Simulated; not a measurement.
# WS2: element swaps in one structure

What happens to the structure of WS2 under W → Re? Each swap replaces an element on all its sites; cell and atoms are relaxed again.

Method: DFT r2SCAN, scalar-relativistic, plane waves, PAW.

1 further run of the same task is left out (set aside as unsound or not needed).

## 1. The structure to begin with

The structure is trigonal, space group R3m (No. 160). Conventional cell: a = 3.182 Å, b = 3.182 Å, c = 19.664 Å, α = 90.00°, β = 90.00°, γ = 120.00°. W (site symmetry 3m) has 6 S at 2.41 Å as nearest neighbours. S (site symmetry 3m) is surrounded by 3 W at 2.41 Å.

Coordinates:

```
CELL_PARAMETERS angstrom
1.59111 0.91863 6.55481
-1.59111 0.91863 6.55481
0.00000 -1.83726 6.55481
ATOMIC_POSITIONS crystal
W 0.00067 0.00067 0.00067
S 0.41330 0.41330 0.41330
S 0.25473 0.25473 0.25473
```

It goes back to an entry of the Materials Project, which need not be the stable form.

It is the result of an earlier relaxation at this level (volume 19.16 Å³/atom; gap on the mesh: 1.37 eV).

## 2. W → Re: the starting cell

The start of ReS2: fractional positions of relaxed WS2, cell scaled by 0.980, a guess from tabulated radii. Atoms that may carry a moment start with parallel spins.

## 3. Quick check of gap, pressure and forces (ReS2)

input.yaml

```yaml
crystal:
  lattice:
    - [1.5597126723, 0.9005005312, 6.4254465322]
    - [-1.5597126723, 0.9005005312, 6.4254465322]
    - [0.0, -1.8010010624, 6.4254465322]
  atoms:
    - { symbol: Re, position: [0.0006744003, 0.0006744003, 0.0006744003], spin: 1.0 }
    - { symbol: S, position: [0.4132992193, 0.4132992193, 0.4132992193] }
    - { symbol: S, position: [0.2547263804, 0.2547263804, 0.2547263804] }
basis:
  ecutwfc: 500
kpoints:
  mp_grid: { grid: [6, 6, 6] }
hamiltonian:
  xc: r2scan
scf:
  occupations: { method: gaussian, width: 0.1 }
  lower_state_search: "off"
output:
  forces: true
  stress: true
  eigenvalues: true
  populations: true
magnetization:
  spin_polarized: true
```

Launch:

```console
dft run input.yaml --threads 2 --pin off --max-ram 5120MiB --backend cpu --events-out ev --progress --plain --runs-dir out
```

The program printed (excerpt; [...] marks lines left out):

```text
[...]
this state was not tested for a lower state beside it, because the mixer in use, unlike msr1, does not test its closes by its own steps (another_mixer; see scf.mixing.algorithm and scf.lower_state_search)
SCF converged after 17 iterations
Magnetization: 0.7692 μB (13.8846 up, 13.1154 down)
Absolute magnetization: 0.7855 μB (∫|ρ↑−ρ↓|, with the PAW one-centre terms)
Spin contamination: 0.0043 ħ² per cell (⟨S²⟩ above its minimum at these occupations)
Per-site moments (μB) at R_I (Å): [(0.5045864096402654, 0.9743356527665592), (0.0376331800994902, 0.9743877829666124), (0.03689780272776348, 0.9743356527665592)]
Free energy (F): -12693.356170 eV
[...]
E sigma→0 (E₀):  -12693.351920 eV
Entropy (-TS):   -0.008500 eV (-2.833 meV/atom)
Fermi energy:    12.402128 eV
[...]
--- Forces (eV/Å), atoms counted from 1 ---
  atom   1  Re    -0.00000000    -0.00000000    -0.00939756
  atom   2  S      0.00000000     0.00000000     0.62805104
  atom   3  S     -0.00000000    -0.00000000    -0.61864721
[...]
--- Stress (GPa, compression-positive) ---
       10.141144       0.000000       0.000000
        0.000000      10.141144       0.000000
        0.000000       0.000000       5.356850
  P = ⅓ Tr σ = 8.5464 GPa (85.464 kbar)
--- Band table (eV; the first three rows and the last of 64) ---
  k-point 0 ↑: bands = ["-71.3168", "-32.7245", "-32.6025", "-32.6025", "-5.5162", "-3.4607", "3.0429", "6.6852", "6.6852", "8.1806", "8.1806", "9.0985", "9.1844", "13.2131", "13.2131", "13.5012", "13.5012", "16.5491"]
[...]
--- Löwdin populations: 3 sites ---
  site symbol       q [e]    m [muB]
     0     Re     14.5259     0.6356
     1      S      6.1013     0.0653
     2      S      6.0995     0.0642
  spilling = 0.010122 (of n_electrons = 27.000000)
```

Wall time 17 s (2 threads of Arm Neoverse V2, shared host); peak memory 0.49 GiB.

Per atom:

```csv
atom,moment in the atom's sphere (μB),Löwdin electrons
Re1,0.50,14.53
S2,0.04,6.10
S3,0.04,6.10
```

The Löwdin counts miss 0.27 of the 27 electrons, which the atomic orbitals do not span, so they are no charges.

Read-out: pressure 8.5 GPa, largest force 0.63 eV/Å, gap on this mesh none (metal). Stress or forces are large, so a loose relaxation on a coarse mesh comes first.

## 4. Coarse relaxation (ReS2)

Edit input.yaml of step 3 so:

```diff
@@ -6,3 +6,3 @@
   atoms:
-    - { symbol: Re, position: [0.0006744003, 0.0006744003, 0.0006744003], spin: 1.0 }
+    - { symbol: Re, position: [0.0006744003, 0.0006744003, 0.0006744003], spin: 0.56 }
     - { symbol: S, position: [0.4132992193, 0.4132992193, 0.4132992193] }
@@ -17,3 +17,2 @@
   occupations: { method: gaussian, width: 0.1 }
-  lower_state_search: "off"
 output:
@@ -25 +24,6 @@
   spin_polarized: true
+relax:
+  adjacent_minimum: "off"
+  f_tol: 0.05
+  max_steps: 60
+  cell: { stress_tol: 0.5 }
```

Launch:

```console
dft run input.yaml --threads 2 --pin off --max-ram 5120MiB --backend cpu --events-out ev --progress --plain --runs-dir out
```

The program printed:

```text
Warning: RAYON_NUM_THREADS=2 ignored (pool sized by the plan → 2); use --threads N
basis.fft_grid_basis auto: the FFT boxes are laid along the combinations [[1, 0, -1], [0, 1, -1], [0, 0, 1]] of the cell's own vectors, 3.119, 3.119 and 6.673 Å long. The dense box has 24×24×50 points. Along the cell's own vectors, as sized, it would have 50×50×50, 4.34 times as many. Of the 6 symmetry operations that the crystal satisfies within crystal.symmetry.tolerance (time reversal apart; of a slab, those that keep its plane) the dense box along the cell's own vectors carries 6, and the one as laid loses 4 of those. basis.fft_grid_basis: typed keeps the cell's own vectors: state it where this run's energies or levels are differenced outside the engine with another run's, or held beside a run that keeps those vectors.
Engine: dft, aarch64-unknown-linux-gnu
Pseudopotentials: kind: paw
Pseudopotential: Re, paw, valence charge 15, recommended cutoff 500 eV (meta_gga), Re.paw
Pseudopotential: S, paw, valence charge 6, recommended cutoff 500 eV (meta_gga), S.paw
Functional definition: r2SCAN
  parameter k0 = 0.174
  parameter k1 = 0.065
  parameter a1 = 4.9479
  exchange = r2scan_x(k0 = k0, k1 = k1, a1 = a1)
  correlation = r2scan_c
Crystal: 3 atoms, lattice volume = 54.148 Å³
Basis set: ecut = 500 eV, 1391 PW (Γ), FFT grids on a1−a3, a2−a3, a3, exchange–correlation on 96×96×200 points (64 copies of the dense FFT grid, shifted against one another)
Bands: 18, of which v1, the nominal top of the filled ones, is band 14 counted from 1 (13 counted from 0)
Symmetry: 6 space group operations
Space group: R3m (ITA 160), of the structure as read, at distance tolerance 3.8e-5 Å
Magnetic group: BNS 160.65 (UNI 1295), of the structure as read, at distance tolerance 3.8e-5 Å
k-points: 32 of 216 (time reversal used)
Non-local potential: Re, projectors of the file, l = 0: 3, l = 1: 2, l = 2: 2, l = 3: 1
Non-local potential: S, projectors of the file, l = 0: 2, l = 1: 2, l = 2: 2
PAW form: soft (Blöchl's): semilocal exchange-correlation on the pseudo side does not see the compensation charge
PAW frozen core: Re, regenerated for the run's functional (the file was generated under x = pbe(κ = 0.804, μ = 0.2195149727645171), c = pbe(β = 0.06672455060314922))
PAW frozen core: S, regenerated for the run's functional (the file was generated under x = pbe(κ = 0.804, μ = 0.2195149727645171), c = pbe(β = 0.06672455060314922))
PAW one-centre angular grid: Re, 590 points (default); XC on 160 Gauss nodes
PAW one-centre angular grid: S, 302 points (default); XC on 160 Gauss nodes
Initial density: superposition of atomic densities (chi_scale 0.1, normalization cell, long waves kept (reshape's long-wave potential 0.09 eV rms))
Starting moments: Σ|m| = 0.56 μB on 1 of 3 sites
Initial wavefunctions: pseudopotential atomic-orbital guess
Functional: x = r2scan, c = r2scan; τ floored in thin density (d = 2e-4 eV/Å³)
SCF iter   1: F=—  HF=-12693.236044 eV  |F-HF|=—  |Δ(HF+E_count)|=         —  Δρ=2.23e-2 (↑2.23e-2 ↓2.08e-2)  dr2=1.61e0  dr2_τ=3.83e-2  dr2_m=1.25e-2  M=0.596 μB ∫|m|=0.600 μB  β_m=1.00  ethr=3.10e-3  ⟨swp⟩=6.1  Hψ=6439  notcnv=0
Mixer restart at iter 1: flushing history
preconditioner: auto → Kerker (q_TF=auto, 2.430 Å⁻¹)  [metal: Δε(μ)=0.014 eV  Ē_g=9.869 eV  σ=0.100 eV  W_gap=0.08  n_scr=16 (ndim 8)  ℏωp=22.0 eV  f_vac=0.019  D(μ)=2.45/eV (n_scr^D=28)]
spin=Collinear: Kerker preconditioning applied to the charge; magnetization (m = ρ↑ − ρ↓) channel mixes plain (no charge-response kernel on spin).
SCF iter   2: F=—  HF=-12693.405993 eV  |F-HF|=—  |Δ(HF+E_count)|=   1.70e-1  Δρ=1.71e-2 (↑1.71e-2 ↓1.65e-2)  dr2=1.22e0  dr2_τ=2.12e-3  dr2_m=2.93e-3  M=0.692 μB ∫|m|=0.696 μB  β_m=0.85  ethr=3.10e-3  ⟨swp⟩=2.0  Hψ=1903  notcnv=0  defer=10  κ⁻¹=1.0e0(r=1)
SCF iter   3: F=—  HF=-12693.394250 eV  |F-HF|=—  |Δ(HF+E_count)|=   1.17e-2  Δρ=6.96e-3 (↑5.89e-3 ↓6.96e-3)  dr2=4.07e-1  dr2_τ=6.28e-4  dr2_m=4.23e-3  M=0.827 μB ∫|m|=0.842 μB  β_m=1.00  ethr=3.10e-3  ⟨swp⟩=2.7  Hψ=1908  notcnv=0  defer=10  κ⁻¹=9.3e-2(r=2)
SCF iter   4: F=—  HF=-12693.278165 eV  |F-HF|=—  |Δ(HF+E_count)|=   1.16e-1  Δρ=6.21e-3 (↑6.21e-3 ↓5.89e-3)  dr2=1.02e-1  dr2_τ=1.18e-3  dr2_m=2.37e-3  M=0.837 μB ∫|m|=0.858 μB  β_m=1.00  ethr=1.51e-3  ⟨swp⟩=2.5  Hψ=1966  notcnv=0  defer=21  κ⁻¹=4.2e-2(r=3)
SCF iter   5: F=—  HF=-12693.314703 eV  |F-HF|=—  |Δ(HF+E_count)|=         —  Δρ=3.79e-3 (↑3.49e-3 ↓3.79e-3)  dr2=3.09e-2  dr2_τ=1.97e-4  dr2_m=2.72e-4  M=0.761 μB ∫|m|=0.779 μB  β_m=1.00  ethr=3.76e-4  ⟨swp⟩=2.4  Hψ=1844  notcnv=0  defer=24
Mixer restart at iter 5: flushing history
SCF iter   6: F=—  HF=-12693.333737 eV  |F-HF|=—  |Δ(HF+E_count)|=   1.90e-2  Δρ=2.91e-3 (↑2.87e-3 ↓2.91e-3)  dr2=2.25e-2  dr2_τ=9.27e-5  dr2_m=2.31e-5  M=0.769 μB ∫|m|=0.785 μB  β_m=1.00  ethr=1.15e-4  ⟨swp⟩=1.0  Hψ=1168  notcnv=0  defer=24  κ⁻¹=1.0e0(r=1)
SCF iter   7: F=—  HF=-12693.354386 eV  |F-HF|=—  |Δ(HF+E_count)|=   2.06e-2  Δρ=1.19e-3 (↑9.34e-4 ↓1.19e-3)  dr2=2.93e-3  dr2_τ=6.05e-5  dr2_m=8.67e-5  M=0.781 μB ∫|m|=0.797 μB  β_m=1.00  ethr=8.35e-5  ⟨swp⟩=2.0  Hψ=1835  notcnv=0  defer=24  κ⁻¹=1.1e-2(r=2)
SCF iter   8: F=—  HF=-12693.352509 eV  |F-HF|=—  |Δ(HF+E_count)|=   1.88e-3  Δρ=8.03e-4 (↑8.03e-4 ↓8.00e-4)  dr2=1.18e-3  dr2_τ=2.57e-5  dr2_m=3.15e-6  M=0.773 μB ∫|m|=0.788 μB  β_m=1.00  ethr=1.09e-5  ⟨swp⟩=2.3  Hψ=1824  notcnv=0  defer=24  κ⁻¹=3.0e-3(r=3)
SCF iter   9: F=—  HF=-12693.354179 eV  |F-HF|=—  |Δ(HF+E_count)|=   1.67e-3  Δρ=6.21e-4 (↑6.09e-4 ↓6.21e-4)  dr2=1.14e-3  dr2_τ=1.25e-5  dr2_m=7.10e-7  M=0.772 μB ∫|m|=0.787 μB  β_m=1.00  ethr=4.38e-6  ⟨swp⟩=1.0  Hψ=1152  notcnv=0  defer=24  κ⁻¹=1.0e-3(r=4)
SCF iter  10: F=—  HF=-12693.355591 eV  |F-HF|=—  |Δ(HF+E_count)|=   1.41e-3  Δρ=4.57e-4 (↑3.92e-4 ↓4.57e-4)  dr2=6.36e-4  dr2_τ=3.86e-6  dr2_m=1.35e-5  M=0.775 μB ∫|m|=0.790 μB  β_m=1.00  ethr=4.23e-6  ⟨swp⟩=2.1  Hψ=1328  notcnv=0  defer=24  κ⁻¹=6.3e-4(r=5)
SCF iter  11: F=—  HF=-12693.356171 eV  |F-HF|=—  |Δ(HF+E_count)|=   5.80e-4  Δρ=2.18e-4 (↑2.18e-4 ↓2.01e-4)  dr2=7.08e-5  dr2_τ=1.21e-6  dr2_m=4.09e-6  M=0.773 μB ∫|m|=0.789 μB  β_m=1.00  ethr=2.36e-6  ⟨swp⟩=2.3  Hψ=1766  notcnv=0  defer=24  κ⁻¹=2.1e-4(r=6)
SCF iter  12: F=—  HF=-12693.356166 eV  |F-HF|=—  |Δ(HF+E_count)|=   4.76e-6  Δρ=1.04e-4 (↑1.04e-4 ↓1.00e-4)  dr2=1.98e-5  dr2_τ=1.68e-7  dr2_m=8.80e-7  M=0.769 μB ∫|m|=0.785 μB  β_m=1.00  ethr=2.62e-7  ⟨swp⟩=2.5  Hψ=2058  notcnv=0  defer=24  κ⁻¹=9.1e-5(r=7)
SCF iter  13: F=—  HF=-12693.356170 eV  |F-HF|=—  |Δ(HF+E_count)|=   3.22e-6  Δρ=3.78e-5 (↑2.74e-5 ↓3.78e-5)  dr2=1.21e-6  dr2_τ=4.47e-8  dr2_m=2.45e-7  M=0.768 μB ∫|m|=0.784 μB  β_m=1.00  ethr=7.35e-8  ⟨swp⟩=2.2  Hψ=1840  notcnv=0  defer=24  κ⁻¹=3.0e-5(r=8)
SCF iter  14: F=—  HF=-12693.356170 eV  |F-HF|=—  |Δ(HF+E_count)|=   4.50e-7  Δρ=1.97e-5 (↑1.48e-5 ↓1.97e-5)  dr2=1.79e-7  dr2_τ=1.37e-8  dr2_m=6.68e-8  M=0.769 μB ∫|m|=0.785 μB  β_m=1.00  ethr=4.48e-9  ⟨swp⟩=2.1  Hψ=2030  notcnv=0  defer=24  κ⁻¹=1.0e-5(r=8)
SCF iter  15: F=—  HF=-12693.356170 eV  |F-HF|=—  |Δ(HF+E_count)|=   5.80e-8  Δρ=9.52e-6 (↑9.39e-6 ↓9.52e-6)  dr2=7.34e-8  dr2_τ=3.49e-9  dr2_m=1.17e-8  M=0.769 μB ∫|m|=0.785 μB  β_m=1.00  ethr=6.65e-10  ⟨swp⟩=2.0  Hψ=1897  notcnv=0  defer=24  κ⁻¹=1.1e-5(r=8)
SCF iter  16: F=—  HF=-12693.356170 eV  |F-HF|=—  |Δ(HF+E_count)|=   1.12e-7  Δρ=4.26e-6 (↑4.26e-6 ↓4.11e-6)  dr2=1.62e-8  dr2_τ=8.26e-10  dr2_m=3.45e-9  M=0.769 μB ∫|m|=0.785 μB  β_m=1.00  ethr=2.72e-10  ⟨swp⟩=2.2  Hψ=2016  notcnv=0  defer=24  κ⁻¹=5.1e-6(r=8)
SCF iter  17: F=—  HF=-12693.356170 eV  |F-HF|=—  |Δ(HF+E_count)|=   2.10e-8  Δρ=3.39e-6 (↑3.39e-6 ↓2.96e-6)  dr2=7.56e-9  dr2_τ=6.44e-10  dr2_m=3.07e-9  M=0.769 μB ∫|m|=0.785 μB  β_m=1.00  ethr=6.01e-11  ⟨swp⟩=4.3  Hψ=4478  notcnv=0  κ⁻¹=2.0e-6(r=8)
SCF iter  18: F=-12693.356170 eV  HF=-12693.356170 eV  |F-HF|=1.87e-10  |Δ(HF+E_count)|=   1.08e-8  Δρ=1.04e-6 (↑1.04e-6 ↓7.13e-7)  dr2=1.89e-9  dr2_τ=5.33e-11  dr2_m=7.97e-11  M=0.769 μB ∫|m|=0.785 μB  ethr=2.80e-11  ⟨swp⟩=3.6  Hψ=3299  notcnv=0
SCF 1 converged in 18 iterations: F = -12693.356170 eV  dr2 = 1.89e-9
relax step   1: F+E_penalty+E_count = -12693.35617013 eV  Δ(F+E_penalty+E_count) = +0.000e0 eV  max|allowed force component| = 6.280e-1 eV/Å  Δτ_max = 0.0000 Å  P = +8.546 GPa  Ω = 54.148 Å³  (18 SCF iters, dr2 threshold 1.00e-7 eV, accepted)
[... 24 lines left out ...]
relax step   2: F+E_penalty+E_count = -12693.48155655 eV  Δ(F+E_penalty+E_count) = -1.254e-1 eV  max|allowed force component| = 2.320e-1 eV/Å  Δτ_max = 0.0285 Å  P = -1.996 GPa  Ω = 59.141 Å³  energy of the carried Pulay correction = -8.798e-4 eV  (15 SCF iters, dr2 threshold 3.00e-7 eV, accepted)
[... 16 lines left out ...]
relax step   3: F+E_penalty+E_count = -12693.48743253 eV  Δ(F+E_penalty+E_count) = -5.876e-3 eV  max|allowed force component| = 5.878e-2 eV/Å  Δτ_max = 0.0104 Å  P = -0.393 GPa  Ω = 58.089 Å³  energy of the carried Pulay correction = -7.008e-4 eV  (10 SCF iters, dr2 threshold 3.00e-7 eV, accepted)
[... 13 lines left out ...]
relax step   4: F+E_penalty+E_count = -12693.48874576 eV  Δ(F+E_penalty+E_count) = -1.313e-3 eV  max|allowed force component| = 4.221e-2 eV/Å  Δτ_max = 0.0123 Å  P = +0.183 GPa  Ω = 57.418 Å³  energy of the carried Pulay correction = -5.850e-4 eV  (9 SCF iters, dr2 threshold 3.00e-7 eV, accepted)
[... 12 lines left out ...]
relax step   5: F+E_penalty+E_count = -12693.48951311 eV  Δ(F+E_penalty+E_count) = -7.673e-4 eV  max|allowed force component| = 4.236e-2 eV/Å  Δτ_max = 0.0000 Å  P = +0.188 GPa  Ω = 57.418 Å³  stress off target by 1.99e-1 GPa  SCF on the basis re-selected at this cell (its energy is not comparable with the rows above)  (7 SCF iters)
basis re-selected at this cell: Δ(F+E_penalty+E_count) = -7.673e-4 eV, ΔP = +0.005 GPa vs the last step (what re-selecting the basis moved, of the pressure what is left beyond the Pulay correction that the steps carried, after the strain that the cell walked since its last selection, with what the two solves' SCF thresholds leave and, on support functions, any second-order correction that the steps lacked; it is no measure of the basis error at this ecutwfc). The dense FFT grid was sized anew with the basis: this SCF ran on 24×24×48 points, the steps before it on 24×24×50, so part of this shift can come from that change (see relax.cell in the input reference). This SCF's stress stands 1.99e-1 GPa from its target on what of the cell is left free (relax.cell.stress_tol is 5.00e-1 GPa) and its largest allowed force component is 4.24e-2 eV/Å (relax.f_tol is 5.00e-2 eV/Å): within both
SCF converged after 7 iterations
Stability not checked: this state was not tested for a lower state beside it, because the mixer in use, unlike msr1, does not test its closes by its own steps (another_mixer; see scf.mixing.algorithm and scf.lower_state_search)
Magnetization: 0.8889 μB (13.9444 up, 13.0556 down)
Absolute magnetization: 0.9249 μB (∫|ρ↑−ρ↓|, with the PAW one-centre terms)
Spin contamination: 0.0078 ħ² per cell (⟨S²⟩ above its minimum at these occupations)
Per-site moments (μB) at R_I (Å): [(0.6457788428782719, 0.9871549422252279), (0.0197578077983075, 0.9873552873372506), (0.018642389454469874, 0.9871549422252279)]
Free energy (F): -12693.489513 eV
Harris-Foulkes:  -12693.489513 eV  (|F-HF|=5.77e-10)
Internal energy: -12693.484738 eV  (E = F + TS)
E sigma→0 (E₀):  -12693.487126 eV
Entropy (-TS):   -0.004775 eV (-1.592 meV/atom)
Fermi energy:    11.283474 eV
--- Per-component energies (eV) ---
  E_band       = -264.786186
  E_kinetic    = 755.009789
  E_local      = -2353.728637  (includes V_loc(G=0)·N_el)
  E_nonlocal   = 108.082657
  E_hartree    = 939.911115
  E_xc         = -569.300901
  E_vxc        = -528.341983  (∫ρ·V_xc dr)
  E_paw        = -9908.607749  (= ΣΔE_a)
  E_vpaw       = -152.273260  (= ΣTr[D̂ρ^β])
  E_aug_tail   = -0.000034  (compensation charges beyond the density's cutoff)
  E_vtau       = 26.644273  (kinetic-family band-sum trace: ∫τ·v_τ [+ j·A + Jᵃ·Aᵃ] dr)
  E_ewald      = -1664.160574
  E_core_change = -0.690404  (= ΣΔE_core)
  E_smearing   = -0.004775  (= −TS)
  E_closure    = -0.000000  (closes the sum)
  Σ components = -12693.489513   (vs F -12693.489513, Δ=0.00e0)
--- Forces (eV/Å), atoms counted from 1 ---
  atom   1  Re    -0.00000000     0.00000000    -0.00189258
  atom   2  S     -0.00000000     0.00000000     0.04235532
  atom   3  S     -0.00000000     0.00000000    -0.04046522
  max |Σ_I F_I| component: 2.48e-6 eV/Å
--- Stress (GPa, compression-positive) ---
        0.183179       0.000000       0.000000
        0.000000       0.183179       0.000000
        0.000000       0.000000       0.199009
  P = ⅓ Tr σ = 0.1885 GPa (1.885 kbar)
--- Band table (eV; the first three rows and the last of 64) ---
  k-point 0 ↑: bands = ["-72.2531", "-33.6031", "-33.6031", "-33.5839", "-5.9924", "-3.8461", "2.6109", "5.5781", "5.5781", "7.0390", "7.0390", "8.8279", "8.8851", "12.0047", "12.0047", "12.3965", "12.3965", "14.9059"]
  k-point 1 ↑: bands = ["-72.2509", "-33.6540", "-33.6152", "-33.5753", "-5.5764", "-3.7366", "3.0755", "4.8702", "6.0142", "6.2061", "6.5147", "8.5404", "8.8720", "11.5351", "11.9338", "12.1067", "12.6598", "16.4756"]
  k-point 2 ↑: bands = ["-72.2465", "-33.7546", "-33.6395", "-33.5580", "-4.6115", "-3.4902", "3.2076", "4.5103", "5.0141", "5.7346", "7.0258", "7.7802", "8.1340", "11.1975", "11.2339", "13.1783", "13.5439", "16.2234"]
  k-point 31 ↓: bands = ["-71.7870", "-33.1047", "-32.8868", "-32.8868", "-5.8300", "-4.0725", "3.6472", "6.0888", "6.0888", "7.0293", "7.2370", "7.2370", "10.3128", "12.2808", "12.2808", "12.7495", "12.7495", "15.3008"]
--- Relaxed structure (4 steps of the walk, 4 accepted, 1 SCFs on fresh bases) ---
  F+E_penalty+E_count = -12693.48951311 eV   max|allowed force component| = 4.236e-2 eV/Å   (the final SCF, on the basis selected at the relaxed cell)
  cell:  # Å, volume = 57.4178 Å³
    - [1.6295311310091167, 0.9408102371409889, 6.242097176422436]
    - [-1.6295311310091167, 0.9408102371409889, 6.242097176422436]
    - [3.859031364192699e-18, -1.8816204742819764, 6.242097176422436]
  atoms:
    - { symbol: Re, position: [0.0006637882697365965, 0.0006637882697365965, 0.0006637882697365963] }
    - { symbol: S, position: [0.41300098855671996, 0.41300098855671996, 0.41300098855671985] }
    - { symbol: S, position: [0.2550352231735436, 0.2550352231735436, 0.2550352231735436] }
--- Löwdin populations: 3 sites ---
  site symbol       q [e]    m [muB]
     0     Re     14.4874     0.8215
     1      S      6.1290     0.0337
     2      S      6.1263     0.0320
  spilling = 0.009531 (of n_electrons = 27.000000)
```

It took 52 s on 2 threads of Arm Neoverse V2, shared host; peak memory 0.51 GiB.

Step by step:

| step | energy from step 1 (eV/cell) | largest force component (eV/Å) | pressure (GPa) | volume (Å³) |
| --- | --- | --- | --- | --- |
| 1 | 0.0000 | 0.6280 | 8.55 | 54.15 |
| 2 | -0.1254 | 0.2320 | -2.00 | 59.14 |
| 3 | -0.1313 | 0.0588 | -0.39 | 58.09 |
| 4 | -0.1326 | 0.0422 | 0.18 | 57.42 |
| 5 | -0.1333 | 0.0424 | 0.19 | 57.42 |

Step 1 is the start. Step 5 repeats the geometry before it on a plane-wave basis chosen anew for that cell, so its energy need not be comparable with the rows above.

Lengths and angles in the start's conventional setting:

|  | before | after | change |
| --- | --- | --- | --- |
| a (Å) | 3.119 | 3.259 | +4.5 % |
| b (Å) | 3.119 | 3.259 | +4.5 % |
| c (Å) | 19.276 | 18.726 | -2.9 % |
| volume (Å³/atom) | 18.05 | 19.14 | +6.0 % |
| shortest distance (Å) | 2.362 | 2.393 | +1.3 % |
| space group (0.01 Å) | R3m | R3m | same |

The run keeps the 6 symmetry operations of the start, so it could not have lowered the symmetry.

By site:

```csv
atom,moment in the atom's sphere (μB),Löwdin electrons
Re1,0.65,14.49
S2,0.02,6.13
S3,0.02,6.13
```

The Löwdin counts miss 0.26 of the 27 electrons, which the atomic orbitals do not span, so they are no charges.

[end of part 1 of 2]
